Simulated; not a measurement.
# TiGe2: further runs on the relaxed cell, part 2 of 3

The task, for TiGe2: see whether it has a gap, which orbitals make up the states near it and how charge is shared and measure the bulk modulus from energies at several volumes.

DFT r2SCAN, scalar-relativistic, plane waves, PAW.

### Step 4. Volume × 0.97

Input file input.yaml:

```yaml
crystal:
  lattice:
    - [0.0, 4.3323158154, 4.2655272553]
    - [2.4907611963, 0.0, 4.2655272553]
    - [2.4907611963, 4.3323158154, 0.0]
  atoms:
    - { symbol: Ti, position: [0.0, 0.0, 0.0] }
    - { symbol: Ti, position: [0.25, 0.25, 0.25] }
    - { symbol: Ge, position: [0.6678956265, 0.6678956265, 0.3321043735] }
    - { symbol: Ge, position: [0.3321043735, 0.3321043735, 0.6678956265] }
    - { symbol: Ge, position: [0.5821043735, 0.5821043735, 0.9178956265] }
    - { symbol: Ge, position: [0.9178956265, 0.9178956265, 0.5821043735] }
basis:
  ecutwfc: 500
kpoints:
  mp_grid: { grid: [10, 10, 10] }
hamiltonian:
  xc: r2scan
scf:
  occupations: { method: gaussian, width: 0.1 }
output:
  forces: true
  stress: true
  eigenvalues: true
relax:
  adjacent_minimum: "off"
  f_tol: 0.01
  max_steps: 30
  cell: { stress_tol: 0.1, fix: [volume] }
```

On the command line:

```bash
> dft run input.yaml --threads 1 --pin off --max-ram 2560MiB --backend cpu --events-out ev --progress --plain --runs-dir out
```

Log:

```text
Warning: RAYON_NUM_THREADS=1 ignored (pool sized by the plan → 1); use --threads N
Engine: dft, x86_64-unknown-linux-gnu
Pseudopotentials: kind: paw
Pseudopotential: Ti, paw, valence charge 12, recommended cutoff 500 eV (meta_gga), Ti.paw
Pseudopotential: Ge, paw, valence charge 14, recommended cutoff 500 eV (meta_gga), Ge.paw
Functional definition: r2SCAN
  parameter k0 = 0.174
  parameter k1 = 0.065
  parameter a1 = 4.9479
  exchange = r2scan_x(k0 = k0, k1 = k1, a1 = a1)
  correlation = r2scan_c
Crystal: 6 atoms, lattice volume = 92.057 Å³
Basis set: ecut = 500 eV, 2325 PW (Γ), exchange–correlation on 180×160×160 points (64 copies of the dense FFT grid, shifted against one another)
Bands: 48, of which v1, the nominal top of the filled ones, is band 40 counted from 1 (39 counted from 0)
Symmetry: 8 space group operations
Space group: Fddd (ITA 70), of the structure as read, at distance tolerance 4.5e-5 Å
k-points: 171 of 1000
Non-local potential: Ti, projectors of the file, l = 0: 3, l = 1: 2, l = 2: 3, l = 3: 1
Non-local potential: Ge, projectors of the file, l = 0: 2, l = 1: 2, l = 2: 3, l = 3: 1
PAW form: soft (Blöchl's): semilocal exchange-correlation on the pseudo side does not see the compensation charge
PAW frozen core: Ti, regenerated for the run's functional (the file was generated under x = pbe(κ = 0.804, μ = 0.2195149727645171), c = pbe(β = 0.06672455060314922))
PAW frozen core: Ge, regenerated for the run's functional (the file was generated under x = pbe(κ = 0.804, μ = 0.2195149727645171), c = pbe(β = 0.06672455060314922))
PAW one-centre angular grid: Ti, 590 points (default); XC on 160 Gauss nodes
PAW one-centre angular grid: Ge, 590 points (default); XC on 160 Gauss nodes
Initial density: superposition of atomic densities (neutral atoms: chi_scale 0, normalization atom), corrected by the library's trained network
Initial wavefunctions: pseudopotential atomic-orbital guess
Functional: x = r2scan, c = r2scan; τ floored in thin density (d = 2e-4 eV/Å³)
SCF iter   1: F=—  HF=-22222.630713 eV  |F-HF|=—  |Δ(HF+E_count)|=         —  Δρ=1.43e-2  dr2=2.35e-1  dr2_τ=3.06e-2  ethr=1.77e-3  ⟨swp⟩=5.7  Hψ=32643  notcnv=0  defer=16
preconditioner: auto → Kerker (q_TF=auto, 2.665 Å⁻¹)  [metal: Δε(μ)=0.015 eV  Ē_g=20.058 eV  σ=0.100 eV  W_gap=0.08  n_scr=34 (ndim 8)  ℏωp=31.0 eV  f_vac=0.000  D(μ)=1.70/eV (n_scr^D=12)]
SCF iter   2: F=—  HF=-22222.722039 eV  |F-HF|=—  |Δ(HF+E_count)|=   9.13e-2  Δρ=3.57e-3  dr2=5.12e-3  dr2_τ=3.88e-3  ethr=2.94e-4  ⟨swp⟩=2.0  Hψ=17117  notcnv=0  defer=324
SCF iter   3: F=—  HF=-22222.725311 eV  |F-HF|=—  |Δ(HF+E_count)|=   3.27e-3  Δρ=2.30e-3  dr2=2.03e-3  dr2_τ=2.02e-4  ethr=6.40e-6  ⟨swp⟩=3.0  Hψ=15432  notcnv=0  defer=324
SCF iter   4: F=—  HF=-22222.727454 eV  |F-HF|=—  |Δ(HF+E_count)|=   2.14e-3  Δρ=2.93e-4  dr2=5.32e-5  dr2_τ=2.82e-6  ethr=2.54e-6  ⟨swp⟩=2.0  Hψ=14671  notcnv=0  defer=324
SCF iter   5: F=—  HF=-22222.727548 eV  |F-HF|=—  |Δ(HF+E_count)|=   9.43e-5  Δρ=1.23e-4  dr2=1.39e-5  dr2_τ=2.76e-7  ethr=6.65e-8  ⟨swp⟩=2.0  Hψ=13370  notcnv=0  defer=324
SCF iter   6: F=—  HF=-22222.727555 eV  |F-HF|=—  |Δ(HF+E_count)|=   6.54e-6  Δρ=4.95e-5  dr2=2.44e-6  dr2_τ=9.75e-8  ethr=1.73e-8  ⟨swp⟩=2.0  Hψ=13369  notcnv=0  defer=324
SCF iter   7: F=—  HF=-22222.727556 eV  |F-HF|=—  |Δ(HF+E_count)|=   1.02e-6  Δρ=1.80e-5  dr2=5.65e-7  dr2_τ=1.55e-8  ethr=3.05e-9  ⟨swp⟩=2.0  Hψ=13719  notcnv=0  defer=324
SCF iter   8: F=—  HF=-22222.727556 eV  |F-HF|=—  |Δ(HF+E_count)|=   2.45e-8  Δρ=7.47e-6  dr2=1.02e-7  dr2_τ=1.50e-9  ethr=7.06e-10  ⟨swp⟩=2.0  Hψ=8674  notcnv=0  defer=324
SCF iter   9: F=-22222.727556 eV  HF=-22222.727556 eV  |F-HF|=2.26e-10  |Δ(HF+E_count)|=   4.67e-9  Δρ=8.88e-7  dr2=6.57e-10  dr2_τ=4.22e-11  ethr=1.25e-10  ⟨swp⟩=8.5  Hψ=27252  notcnv=0
SCF 1 converged in 9 iterations: F = -22222.727556 eV  dr2 = 6.57e-10
relax step   1: F+E_penalty+E_count = -22222.72755603 eV  Δ(F+E_penalty+E_count) = +0.000e0 eV  max|allowed force component| = 1.550e-2 eV/Å  Δτ_max = 0.0000 Å  P = +4.058 GPa  Ω = 92.057 Å³  fix = [volume]  reactions: volume +4.058 GPa  (9 SCF iters, dr2 threshold 1.00e-7 eV, accepted)
Basis set: ecut = 500 eV, 2317 PW (Γ), exchange–correlation on 180×160×160 points (64 copies of the dense FFT grid, shifted against one another)
Initial density: handed on by an earlier stage of this run
Initial wavefunctions: those handed on with the density
iter 1 solved again at ethr=1.36e-6 eV; its pass at ethr=3.10e-3 eV (dr2=1.08e-3 eV) is discarded
SCF iter   1: F=—  HF=-22222.728369 eV  |F-HF|=—  |Δ(HF+E_count)|=         —  Δρ=1.07e-3  dr2=1.06e-3  dr2_τ=9.31e-4  ethr=1.36e-6  ⟨swp⟩=2.1  Hψ=34086  notcnv=0
preconditioner: auto → Kerker (q_TF=auto, 2.665 Å⁻¹)  [metal: Δε(μ)=0.007 eV  Ē_g=19.750 eV  σ=0.100 eV  W_gap=0.04  n_scr=34 (ndim 8)  ℏωp=31.0 eV  f_vac=0.000  D(μ)=1.77/eV (n_scr^D=12)]
SCF iter   2: F=—  HF=-22222.728896 eV  |F-HF|=—  |Δ(HF+E_count)|=   5.27e-4  Δρ=5.21e-4  dr2=2.64e-4  dr2_τ=5.16e-6  ethr=1.32e-6  ⟨swp⟩=2.0  Hψ=14515  notcnv=0
SCF iter   3: F=—  HF=-22222.728935 eV  |F-HF|=—  |Δ(HF+E_count)|=   3.90e-5  Δρ=2.15e-4  dr2=5.77e-5  dr2_τ=2.15e-6  ethr=3.30e-7  ⟨swp⟩=2.1  Hψ=9742  notcnv=0
SCF iter   4: F=—  HF=-22222.728931 eV  |F-HF|=—  |Δ(HF+E_count)|=   3.97e-6  Δρ=8.34e-5  dr2=7.08e-6  dr2_τ=2.55e-7  ethr=7.21e-8  ⟨swp⟩=2.0  Hψ=9006  notcnv=0
SCF iter   5: F=-22222.728932 eV  HF=-22222.728932 eV  |F-HF|=4.11e-8  |Δ(HF+E_count)|=   8.69e-7  Δρ=2.36e-5  dr2=2.55e-7  dr2_τ=1.36e-8  ethr=7.50e-10  ⟨swp⟩=2.7  Hψ=30885  notcnv=0
SCF 2 converged in 5 iterations: F = -22222.728932 eV  dr2 = 2.55e-7
relax step   2: F+E_penalty+E_count = -22222.72893160 eV  Δ(F+E_penalty+E_count) = -1.376e-3 eV  max|allowed force component| = 1.737e-2 eV/Å  Δτ_max = 0.0021 Å  P = +3.842 GPa  Ω = 92.057 Å³  energy of the carried Pulay correction = +1.595e-17 eV  fix = [volume]  reactions: volume +3.842 GPa  (5 SCF iters, dr2 threshold 6.00e-7 eV, accepted)
iter 1 solved again at ethr=1.02e-7 eV; its pass at ethr=3.10e-3 eV (dr2=8.19e-5 eV) is discarded
SCF iter   1: F=—  HF=-22222.729144 eV  |F-HF|=—  |Δ(HF+E_count)|=         —  Δρ=3.09e-4  dr2=8.01e-5  dr2_τ=8.94e-5  ethr=1.02e-7  ⟨swp⟩=2.0  Hψ=33266  notcnv=0
preconditioner: auto → Kerker (q_TF=auto, 2.665 Å⁻¹)  [metal: Δε(μ)=0.008 eV  Ē_g=19.750 eV  σ=0.100 eV  W_gap=0.04  n_scr=34 (ndim 8)  ℏωp=31.0 eV  f_vac=0.000  D(μ)=1.77/eV (n_scr^D=12)]
SCF iter   2: F=—  HF=-22222.729200 eV  |F-HF|=—  |Δ(HF+E_count)|=   5.56e-5  Δρ=1.49e-4  dr2=2.02e-5  dr2_τ=3.87e-7  ethr=1.00e-7  ⟨swp⟩=2.0  Hψ=14616  notcnv=0
SCF iter   3: F=—  HF=-22222.729198 eV  |F-HF|=—  |Δ(HF+E_count)|=   1.48e-6  Δρ=5.10e-5  dr2=2.85e-6  dr2_τ=5.41e-8  ethr=2.53e-8  ⟨swp⟩=1.0  Hψ=8212  notcnv=0
SCF iter   4: F=-22222.729198 eV  HF=-22222.729198 eV  |F-HF|=1.07e-7  |Δ(HF+E_count)|=   1.89e-8  Δρ=1.20e-5  dr2=1.31e-7  dr2_τ=6.50e-9  ethr=4.14e-10  ⟨swp⟩=2.2  Hψ=30377  notcnv=0
SCF 3 converged in 4 iterations: F = -22222.729198 eV  dr2 = 1.31e-7
relax step   3: F+E_penalty+E_count = -22222.72919818 eV  Δ(F+E_penalty+E_count) = -2.666e-4 eV  max|allowed force component| = 1.029e-2 eV/Å  Δτ_max = 0.0011 Å  P = +3.886 GPa  Ω = 92.057 Å³  energy of the carried Pulay correction = +3.189e-17 eV  fix = [volume]  reactions: volume +3.886 GPa  (4 SCF iters, dr2 threshold 3.31e-7 eV, accepted)
iter 1 solved again at ethr=9.78e-9 eV; its pass at ethr=3.10e-3 eV (dr2=7.83e-6 eV) is discarded
SCF iter   1: F=—  HF=-22222.729122 eV  |F-HF|=—  |Δ(HF+E_count)|=         —  Δρ=1.16e-4  dr2=7.79e-6  dr2_τ=3.49e-5  ethr=9.78e-9  ⟨swp⟩=2.0  Hψ=33102  notcnv=0
preconditioner: auto → Kerker (q_TF=auto, 2.665 Å⁻¹)  [metal: Δε(μ)=0.010 eV  Ē_g=19.750 eV  σ=0.100 eV  W_gap=0.06  n_scr=34 (ndim 8)  ℏωp=31.0 eV  f_vac=0.000  D(μ)=1.77/eV (n_scr^D=12)]
SCF iter   2: F=—  HF=-22222.729169 eV  |F-HF|=—  |Δ(HF+E_count)|=   4.74e-5  Δρ=6.87e-5  dr2=1.47e-6  dr2_τ=8.54e-8  ethr=9.73e-9  ⟨swp⟩=2.4  Hψ=14683  notcnv=0
SCF iter   3: F=—  HF=-22222.729225 eV  |F-HF|=—  |Δ(HF+E_count)|=   5.64e-5  Δρ=3.26e-5  dr2=5.21e-7  dr2_τ=9.86e-9  ethr=1.84e-9  ⟨swp⟩=1.2  Hψ=8241  notcnv=0
SCF iter   4: F=—  HF=-22222.729226 eV  |F-HF|=—  |Δ(HF+E_count)|=   2.01e-7  Δρ=6.75e-6  dr2=3.52e-8  dr2_τ=2.17e-9  ethr=6.51e-10  ⟨swp⟩=2.0  Hψ=10277  notcnv=0
SCF iter   5: F=-22222.729226 eV  HF=-22222.729226 eV  |F-HF|=1.30e-9  |Δ(HF+E_count)|=   3.47e-9  Δρ=2.47e-6  dr2=5.53e-9  dr2_τ=1.36e-10  ethr=8.28e-12  ⟨swp⟩=4.0  Hψ=24681  notcnv=0
SCF 4 converged in 5 iterations: F = -22222.729226 eV  dr2 = 5.53e-9
relax step   4: F+E_penalty+E_count = -22222.72922565 eV  Δ(F+E_penalty+E_count) = -2.748e-5 eV  max|allowed force component| = 1.684e-5 eV/Å  Δτ_max = 0.0014 Å  P = +3.890 GPa  Ω = 92.057 Å³  energy of the carried Pulay correction = +3.189e-17 eV  fix = [volume]  reactions: volume +3.890 GPa  (5 SCF iters, dr2 threshold 6.62e-9 eV, accepted)
Basis set: ecut = 500 eV, 2317 PW (Γ), exchange–correlation on 180×144×160 points (64 copies of the dense FFT grid, shifted against one another)
Initial wavefunctions: pseudopotential atomic-orbital guess (no wavefunctions were taken with the density)
iter 1 solved again at ethr=2.30e-9 eV; its pass at ethr=3.10e-3 eV (dr2=1.84e-6 eV) is discarded
SCF iter   1: F=—  HF=-22222.729195 eV  |F-HF|=—  |Δ(HF+E_count)|=         —  Δρ=5.58e-5  dr2=6.23e-8  dr2_τ=5.65e-8  ethr=2.30e-9  ⟨swp⟩=3.3  Hψ=54788  notcnv=0
preconditioner: auto → Kerker (q_TF=auto, 2.665 Å⁻¹)  [metal: Δε(μ)=0.009 eV  Ē_g=19.749 eV  σ=0.100 eV  W_gap=0.05  n_scr=34 (ndim 8)  ℏωp=31.0 eV  f_vac=0.000  D(μ)=1.77/eV (n_scr^D=12)]
SCF iter   2: F=—  HF=-22222.729211 eV  |F-HF|=—  |Δ(HF+E_count)|=   1.57e-5  Δρ=2.83e-5  dr2=1.65e-8  dr2_τ=1.16e-7  ethr=7.79e-11  ⟨swp⟩=2.0  Hψ=10270  notcnv=0
SCF iter   3: F=—  HF=-22222.729217 eV  |F-HF|=—  |Δ(HF+E_count)|=   5.71e-6  Δρ=9.46e-7  dr2=3.67e-10  dr2_τ=9.43e-11  ethr=2.06e-11  ⟨swp⟩=2.0  Hψ=14724  notcnv=0
SCF iter   4: F=-22222.729217 eV  HF=-22222.729217 eV  |F-HF|=3.78e-10  |Δ(HF+E_count)|=   2.52e-9  Δρ=4.41e-7  dr2=1.06e-10  dr2_τ=1.41e-11  ethr=1.00e-12  ⟨swp⟩=4.7  Hψ=26328  notcnv=0
SCF 5 converged in 4 iterations: F = -22222.729217 eV  dr2 = 1.06e-10
relax step   5: F+E_penalty+E_count = -22222.72921658 eV  Δ(F+E_penalty+E_count) = +9.073e-6 eV  max|allowed force component| = 1.364e-5 eV/Å  Δτ_max = 0.0000 Å  P = +3.890 GPa  Ω = 92.057 Å³  fix = [volume]  reactions: volume +3.890 GPa  stress off target by 6.03e-2 GPa on what of the cell is left free  SCF on the basis re-selected at this cell (its energy is not comparable with the rows above)  (4 SCF iters)
basis re-selected at this cell: Δ(F+E_penalty+E_count) = +9.073e-6 eV, ΔP = -0.000 GPa vs the last step (what re-selecting the basis moved, of the pressure what is left beyond the Pulay correction that the steps carried, after the strain that the cell walked since its last selection, with what the two solves' SCF thresholds leave and, on support functions, any second-order correction that the steps lacked; it is no measure of the basis error at this ecutwfc). The dense FFT grid was sized anew with the basis: this SCF ran on 45×36×40 points, the steps before it on 45×40×40, so part of this shift can come from that change (see relax.cell in the input reference). This SCF's stress stands 6.03e-2 GPa from its target on what of the cell is left free (relax.cell.stress_tol is 1.00e-1 GPa) and its largest allowed force component is 1.36e-5 eV/Å (relax.f_tol is 1.00e-2 eV/Å): within both
SCF converged after 4 iterations
Free energy (F): -22222.729217 eV
Harris-Foulkes:  -22222.729217 eV  (|F-HF|=3.78e-10)
Internal energy: -22222.720358 eV  (E = F + TS)
E sigma→0 (E₀):  -22222.724787 eV
Entropy (-TS):   -0.008859 eV (-1.477 meV/atom)
Fermi energy:    14.461025 eV
--- Per-component energies (eV) ---
  E_band       = -609.158111
  E_kinetic    = 999.895135
  E_local      = -9407.187830  (includes V_loc(G=0)·N_el)
  E_nonlocal   = 1693.903511
  E_hartree    = 4138.345760
  E_xc         = -469.004894
  E_vxc        = -547.582700  (∫ρ·V_xc dr)
  E_paw        = -10248.279291  (= ΣΔE_a)
  E_vpaw       = -1659.108557  (= ΣTr[D̂ρ^β])
  E_aug_tail   = 0.000245  (compensation charges beyond the density's cutoff)
  E_vtau       = 34.230624  (kinetic-family band-sum trace: ∫τ·v_τ [+ j·A + Jᵃ·Aᵃ] dr)
  E_ewald      = -8925.543016
  E_core_change = -4.849977  (= ΣΔE_core)
  E_smearing   = -0.008859  (= −TS)
  E_closure    = -0.000000  (closes the sum)
  Σ components = -22222.729217   (vs F -22222.729217, Δ=0.00e0)
--- Forces (eV/Å), atoms counted from 1 ---
  atom   1  Ti     0.00000000     0.00000000    -0.00000000
  atom   2  Ti     0.00000000    -0.00000000     0.00000000
  atom   3  Ge     0.00000000    -0.00000000    -0.00001364
  atom   4  Ge     0.00000000    -0.00000000     0.00001364
  atom   5  Ge     0.00000000     0.00000000     0.00001364
  atom   6  Ge     0.00000000     0.00000000    -0.00001364
  max |Σ_I F_I| component: 0.00e0 eV/Å
--- Stress (GPa, compression-positive) ---
        3.829722       0.000000      -0.000000
        0.000000       3.943842       0.000000
       -0.000000       0.000000       3.896481
  P = ⅓ Tr σ = 3.8900 GPa (38.900 kbar)
--- Band table (eV; the first three rows and the last of 171) ---
  k-point 0: bands = ["-44.6210", "-44.6005", "-19.9105", "-19.9076", "-19.8620", "-19.8485", "-19.8208", "-19.8113", "-10.7407", "-10.7126", "-10.6761", "-10.6564", "-10.6258", "-10.6216", "-10.6204", "-10.6017", "-10.6015", "-10.5987", "-10.5830", "-10.5595", "-10.5563", "-10.5485", "-10.5477", "-10.5457", "-10.5254", "-10.5235", "-10.5068", "-10.4610", "0.6627", "6.5995", "7.1137", "8.9486", "9.3066", "9.5818", "10.4724", "11.5729", "12.1970", "12.3154", "12.4859", "12.7842", "13.4960", "16.3559", "17.0473", "17.2471", "17.5477", "17.7421", "17.9923", "18.0644"]
  k-point 1: bands = ["-44.6206", "-44.6009", "-19.9105", "-19.9074", "-19.8632", "-19.8483", "-19.8207", "-19.8119", "-10.7408", "-10.7155", "-10.6744", "-10.6505", "-10.6385", "-10.6261", "-10.6124", "-10.6082", "-10.5997", "-10.5938", "-10.5839", "-10.5608", "-10.5542", "-10.5503", "-10.5469", "-10.5425", "-10.5246", "-10.5177", "-10.5082", "-10.4629", "0.7671", "6.4489", "6.9136", "8.3579", "9.5789", "9.9485", "10.5566", "11.7261", "11.7835", "12.2279", "12.8409", "13.0895", "13.4819", "16.2717", "17.0423", "17.2164", "17.4075", "17.4193", "17.7219", "18.1086"]
  k-point 2: bands = ["-44.6195", "-44.6019", "-19.9123", "-19.9047", "-19.8668", "-19.8473", "-19.8216", "-19.8124", "-10.7403", "-10.7201", "-10.6740", "-10.6530", "-10.6399", "-10.6363", "-10.6155", "-10.6056", "-10.6016", "-10.5889", "-10.5796", "-10.5611", "-10.5554", "-10.5486", "-10.5450", "-10.5364", "-10.5221", "-10.5130", "-10.5060", "-10.4684", "1.0753", "6.1174", "6.2865", "7.8626", "9.5575", "10.1961", "10.9413", "11.3740", "12.1673", "12.6233", "13.0722", "13.3091", "13.8195", "16.0013", "16.8898", "16.9760", "17.1264", "17.2983", "17.5728", "18.1622"]
  k-point 170: bands = ["-44.6107", "-44.6107", "-19.8924", "-19.8924", "-19.8683", "-19.8683", "-19.8223", "-19.8223", "-10.7299", "-10.7299", "-10.6599", "-10.6599", "-10.6588", "-10.6588", "-10.6206", "-10.6206", "-10.6023", "-10.6023", "-10.5620", "-10.5620", "-10.5451", "-10.5451", "-10.5281", "-10.5281", "-10.5191", "-10.5191", "-10.4831", "-10.4831", "2.6902", "2.6902", "7.8016", "7.8016", "9.4661", "9.4661", "11.8054", "11.8054", "11.9380", "11.9380", "13.5486", "13.5486", "15.7166", "15.7166", "17.1597", "17.1597", "17.5120", "17.5120", "17.6276", "17.6276"]
--- Relaxed structure (4 steps of the walk, 4 accepted, 1 SCFs on fresh bases) ---
  F+E_penalty+E_count = -22222.72921658 eV   max|allowed force component| = 1.364e-5 eV/Å   (the final SCF, on the basis selected at the relaxed cell)
  cell:  # Å, volume = 92.0566 Å³
    - [8.288632437047246e-19, 4.347494806451699, 4.255648452847807]
    - [2.4878265818683154, -2.9350874193474865e-33, 4.255648452847807]
    - [2.4878265818683154, 4.347494806451699, 4.839965333462188e-19]
  atoms:
    - { symbol: Ti, position: [1.2708888111526781e-20, 1.270888811152633e-20, -1.2708888111526997e-20] }
    - { symbol: Ti, position: [0.24999999999999994, 0.25000000000000006, 0.25] }
    - { symbol: Ge, position: [0.6673645260332852, 0.6673645260332854, 0.33263547396671467] }
    - { symbol: Ge, position: [0.3326354739667147, 0.33263547396671495, 0.6673645260332852] }
    - { symbol: Ge, position: [0.5826354739667147, 0.5826354739667149, 0.9173645260332852] }
    - { symbol: Ge, position: [0.9173645260332852, 0.9173645260332854, 0.5826354739667147] }
```

Wall time 5.1 min (1 thread of Intel Xeon 6975P-C (Granite Rapids), shared host); peak memory 1.2 GiB.

Relaxation path:

| step | energy from step 1 (eV/cell) | largest force component (eV/Å) | pressure (GPa) | volume (Å³) |
| --- | --- | --- | --- | --- |
| 1 | 0.0000 | 0.0155 | 4.06 | 92.06 |
| 2 | -0.0014 | 0.0174 | 3.84 | 92.06 |
| 3 | -0.0016 | 0.0103 | 3.89 | 92.06 |
| 4 | -0.0017 | 0.0000 | 3.89 | 92.06 |
| 5 | -0.0017 | 0.0000 | 3.89 | 92.06 |

Step 1 is the start. Step 5 repeats the geometry before it on a plane-wave basis chosen anew for that cell, so its energy need not be comparable with the rows above.

Lengths and angles in the start's conventional setting:

|  | before | after | change |
| --- | --- | --- | --- |
| a (Å) | 4.982 | 4.976 | -0.1 % |
| b (Å) | 8.531 | 8.511 | -0.2 % |
| c (Å) | 8.665 | 8.695 | +0.4 % |
| volume (Å³/atom) | 15.34 | 15.34 | 0.0 % |
| shortest distance (Å) | 2.595 | 2.601 | +0.2 % |
| space group (0.01 Å) | Fddd | Fddd | same |

Forces and stress were held to the start's 8 operations: a distortion of lower symmetry was not tested.

[end of part 2 of 3]
